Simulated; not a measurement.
Molecular dynamics of CsPH₂O₄

Input:

```yaml
accuracy: low
crystal:
  lattice:
    - [-4.883, -6.372, 0.0]
    - [4.883, -6.372, 0.0]
    - [-2.407629, 0.0, 7.530482]
  atoms:
    - { symbol: Cs, position: [0.64195536, 0.60572681, 0.74501099] }
    - { symbol: Cs, position: [0.35219766, 0.4206529, 0.27798832] }
    - { symbol: H, position: [0.96922359, 0.78039333, 0.60832851] }
    - { symbol: H, position: [0.02529191, 0.25115972, 0.35332482] }
    - { symbol: H, position: [0.02511891, 0.53266237, -0.03642063] }
    - { symbol: H, position: [0.21188598, 0.76025221, 0.05238536] }
    - { symbol: P, position: [0.15502023, 0.6181358, 0.75380621] }
    - { symbol: P, position: [0.85172022, 0.41865006, 0.24829762] }
    - { symbol: O, position: [0.30605155, 0.4566193, 0.66636612] }
    - { symbol: O, position: [0.69770435, 0.58557888, 0.35057284] }
    - { symbol: O, position: [0.09158618, 0.64917129, 0.57240305] }
    - { symbol: O, position: [0.90530498, 0.30774438, 0.37735091] }
    - { symbol: O, position: [0.15778437, 0.80278914, 0.86558394] }
    - { symbol: O, position: [0.00389638, 0.46569468, 0.1391218] }
    - { symbol: O, position: [0.98055461, 0.58903445, 0.87571942] }
    - { symbol: O, position: [0.76841856, 0.26959178, 0.15328822] }
    - { symbol: Cs, position: [0.13413496, 0.11430885, 0.71380765] }
    - { symbol: Cs, position: [0.87866992, 0.88778367, 0.24831367] }
    - { symbol: H, position: [0.47255681, 0.27705079, 0.64746287] }
    - { symbol: H, position: [0.55864533, 0.73300408, 0.35999734] }
    - { symbol: H, position: [0.47423869, 0.0396273, -0.02373593] }
    - { symbol: H, position: [0.69630498, 0.27432639, 0.05867334] }
    - { symbol: P, position: [0.63646926, 0.09844142, 0.75787688] }
    - { symbol: P, position: [0.36027835, 0.89484405, 0.24066177] }
    - { symbol: O, position: [0.78127652, 0.93137187, 0.68718071] }
    - { symbol: O, position: [0.17627052, 0.06290133, 0.35763341] }
    - { symbol: O, position: [0.55886928, 0.14838764, 0.59286915] }
    - { symbol: O, position: [0.43826594, 0.79916233, 0.37854765] }
    - { symbol: O, position: [0.63050503, 0.28498001, 0.87396968] }
    - { symbol: O, position: [0.51613312, 0.94509134, 0.14612324] }
    - { symbol: O, position: [0.46836147, 0.05097005, 0.85839017] }
    - { symbol: O, position: [0.28765961, 0.74925817, 0.13853473] }
basis:
  ecutwfc: 420.0
kpoints:
  mp_grid: { grid: [2, 2, 2] }
hamiltonian:
  xc: pbe
scf:
  occupations: { method: fermi_dirac, width: 0.05 }
  lower_state_search: "off"
md:
  timestep: 0.5
  n_steps: 140
  ensemble: nvt_nose_hoover
  temperature: 1560.0
  initial_velocities: maxwell_boltzmann
  seed: 533235
  nose_hoover: { tau: 100.0, chain_length: 3 }
```

Run as:

```bash
$ dft run input.yaml --threads 2 --pin off --max-ram 5120MiB --backend cpu --events-out ev --progress --plain --runs-dir out
```

It goes on from the last frame of an earlier run, with new velocities.

Output, in part (step lines):

```
md step     0: t =     0.00 fs  T =  1560.0 K  F+E_penalty+E_count = -34926.40996812 eV  E_kin = 6.251014 eV  conserved = -34920.15895457 eV  (9 SCF iters)
md step     1: t =     0.50 fs  T =  1538.8 K  F+E_penalty+E_count = -34926.32706603 eV  E_kin = 6.166060 eV  conserved = -34920.16100671 eV  (9 SCF iters)
md step     2: t =     1.00 fs  T =  1529.6 K  F+E_penalty+E_count = -34926.29285962 eV  E_kin = 6.129101 eV  conserved = -34920.16376359 eV  (9 SCF iters)
md step     3: t =     1.50 fs  T =  1522.4 K  F+E_penalty+E_count = -34926.26551612 eV  E_kin = 6.100209 eV  conserved = -34920.16532246 eV  (8 SCF iters)
md step     4: t =     2.00 fs  T =  1510.9 K  F+E_penalty+E_count = -34926.21922026 eV  E_kin = 6.054116 eV  conserved = -34920.16513750 eV  (8 SCF iters)
md step     5: t =     2.50 fs  T =  1494.8 K  F+E_penalty+E_count = -34926.15347282 eV  E_kin = 5.989812 eV  conserved = -34920.16372119 eV  (6 SCF iters)
md step     6: t =     3.00 fs  T =  1478.4 K  F+E_penalty+E_count = -34926.08610058 eV  E_kin = 5.924054 eV  conserved = -34920.16214606 eV  (4 SCF iters)
md step     7: t =     3.50 fs  T =  1466.5 K  F+E_penalty+E_count = -34926.03774163 eV  E_kin = 5.876542 eV  conserved = -34920.16135339 eV  (4 SCF iters)
[... lines left out ...]
md step   140: t =    70.00 fs  T =  1378.9 K  F+E_penalty+E_count = -34925.39765143 eV  E_kin = 5.525524 eV  conserved = -34920.16142804 eV  (8 SCF iters)
```

The steps, from the saved trajectory:

```tsv
time (fs)	T (K)	potential energy less start (eV)	conserved less start (meV/atom)
0	1560	0.000	0.00
2	1511	0.191	-0.19
4	1462	0.392	-0.08
6	1474	0.337	-0.25
8	1319	0.969	0.08
10	1432	0.500	-0.44
12	1383	0.708	-0.14
14	1268	1.176	0.00
16	1317	0.979	-0.18
18	1312	1.002	-0.09
20	1405	0.620	-0.54
22	1391	0.697	-0.10
24	1417	0.595	-0.18
26	1362	0.825	-0.03
28	1471	0.395	-0.12
30	1562	0.027	-0.38
32	1373	0.813	0.29
34	1594	-0.088	-0.52
36	1495	0.332	-0.03
38	1445	0.538	-0.13
40	1435	0.585	-0.09
42	1438	0.583	-0.08
44	1472	0.455	-0.16
46	1402	0.740	-0.20
48	1240	1.406	0.01
50	1206	1.546	-0.14
52	1175	1.685	-0.04
54	1226	1.490	-0.16
56	1256	1.382	-0.13
58	1269	1.346	-0.10
60	1292	1.264	-0.18
62	1291	1.289	-0.06
64	1336	1.124	-0.12
66	1378	0.973	-0.14
68	1410	0.861	-0.23
70	1379	1.012	-0.08
```

All steps were run. The conserved energy stayed within 0.55 meV per atom of its start (net change -0.077 meV per atom), so the integration is sound. The mean temperature of the second half is 14 % below the set value. A run of 0.07 ps of so small a system gives no equilibrium averages. Limits of this set-up: low accuracy level.

Mean squared displacements from the first frame to the last, about the centre of mass: Cs 0.06 Å², H 0.35 Å², P 0.12 Å², O 0.31 Å².

Last frame:

```xyz
32
Lattice="-4.8830 -6.3720 0.0000 4.8830 -6.3720 0.0000 -2.4076 0.0000 7.5305" Properties=species:S:1:pos:R:3
Cs -1.755 -7.813 5.442
Cs -0.266 -5.060 1.951
H -2.276 -10.661 4.939
H 0.000 -2.181 2.890
H 2.144 -3.090 0.126
H 2.565 -6.684 0.069
P 0.560 -4.801 5.666
P -3.016 -7.990 1.805
O -0.650 -5.280 4.817
O -1.543 -7.588 2.527
O 1.815 -4.891 4.568
O -4.036 -8.300 3.133
O 0.873 -5.991 6.466
O 2.089 -3.128 1.200
O -4.282 -9.715 6.229
O -3.609 -6.988 0.930
Cs -1.930 -1.376 5.541
Cs -0.697 -11.294 1.910
H -1.708 -5.028 4.771
H 0.213 -7.960 2.592
H -2.449 -3.498 -0.001
H -2.084 -6.260 0.113
P -4.177 -4.487 6.030
P 2.092 -8.297 1.631
O -0.779 -10.819 5.639
O -1.396 -2.104 2.180
O -3.162 -4.630 4.953
O 1.104 -7.741 2.700
O -3.754 -5.783 7.068
O 1.382 -9.544 1.288
O -4.044 -3.250 6.925
O 1.736 -7.000 0.604
```

Run time: 23 min on 2 threads of Arm Neoverse V1 (shared host), peak memory 1.3 GiB.
